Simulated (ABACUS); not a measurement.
# HfOs in ABACUS: convergence with k mesh

Input of the first run (k mesh 1 × 1 × 1); the others differ in this setting and in those tied to it:

The input INPUT:

```
INPUT_PARAMETERS
suffix              HfOs
calculation         scf
basis_type          pw
pseudo_dir          ./
symmetry            1
dft_functional      pbesol
ecutwfc             74
pseudo_rcut         10
nspin               1
nbands              18
ks_solver           dav
smearing_method     mv
smearing_sigma      0.00734986
scf_thr             1e-08
scf_nmax            100
mixing_type         broyden
mixing_beta         0.7
cal_force           1
cal_stress          1
```

File STRU:

```
ATOMIC_SPECIES
Os 190.2300 Os.upf
Hf 178.4900 Hf.upf

LATTICE_CONSTANT
1.8897261246

LATTICE_VECTORS
3.2390000000 0.0000000000 0.0000000000
0.0000000000 3.2390000000 0.0000000000
0.0000000000 0.0000000000 3.2390000000

ATOMIC_POSITIONS
Direct

Os
0.0
1
0.5199070000 0.4993940000 0.4610210000 1 1 1

Hf
0.0
1
-0.0161180000 0.0240610000 -0.0047170000 1 1 1
```

File KPT:

```
K_POINTS
0
Gamma
1 1 1 0 0 0
```

Potentials or basis: PseudoDojo NC SR 0.4.1 PBEsol standard, plane waves.

Run with:

```sh
$ OMP_NUM_THREADS=1 mpirun -np 4 abacus > log
```

The cell isn't the ideal one: atoms moved at random.

Hardware: 4 MPI ranks on Intel(R) Xeon(R) 6975P-C (Granite Rapids), with other jobs on the host.

Q: The values tried are 1 × 1 × 1, 2 × 2 × 2, 3 × 3 × 3, 4 × 4 × 4, 5 × 5 × 5, 6 × 6 × 6, 8 × 8 × 8, loosest first. From which on does the gap on the mesh stay within 0.01 eV of the tightest run that finished?

A: From 6 × 6 × 6 on.

| k mesh | energy less the tightest run, at zero smearing (meV/atom) | pressure (GPa) | largest force (eV/Å) | gap on the mesh (eV) | SCF cycles | CPU time (s) |
| --- | --- | --- | --- | --- | --- | --- |
| 1 × 1 × 1 | -3810.15 | -46.78 | 3.779 | 3.469 | 8 | 3.7 |
| 2 × 2 × 2 | 1311.53 | 1.92 | 1.240 | 0.000 | 10 | 9.3 |
| 3 × 3 × 3 | -148.99 | -1.73 | 0.721 | 0.942 | 8 | 11 |
| 4 × 4 × 4 | 87.67 | -0.48 | 1.624 | 0.000 | 8 | 26 |
| 5 × 5 × 5 | -45.91 | -0.73 | 1.154 | 0.523 | 9 | 36 |
| 6 × 6 × 6 | 16.65 | -0.34 | 1.439 | 0.000 | 7 | 54 |
| 8 × 8 × 8 | 0.00 | -0.83 | 1.449 | 0.000 | 8 | 130 |

Not settled before the last step: the energy (to 1 meV/atom), the pressure (to 0.1 GPa), the largest force (to 0.005 eV/Å). Meshes of other sizes hit other points, so gaps and Fermi surfaces needn't settle smoothly. The tightest run that finished is the yardstick and may itself not be fully converged.

The run has no spin-orbit coupling, so splittings on Hf, Os are missing.
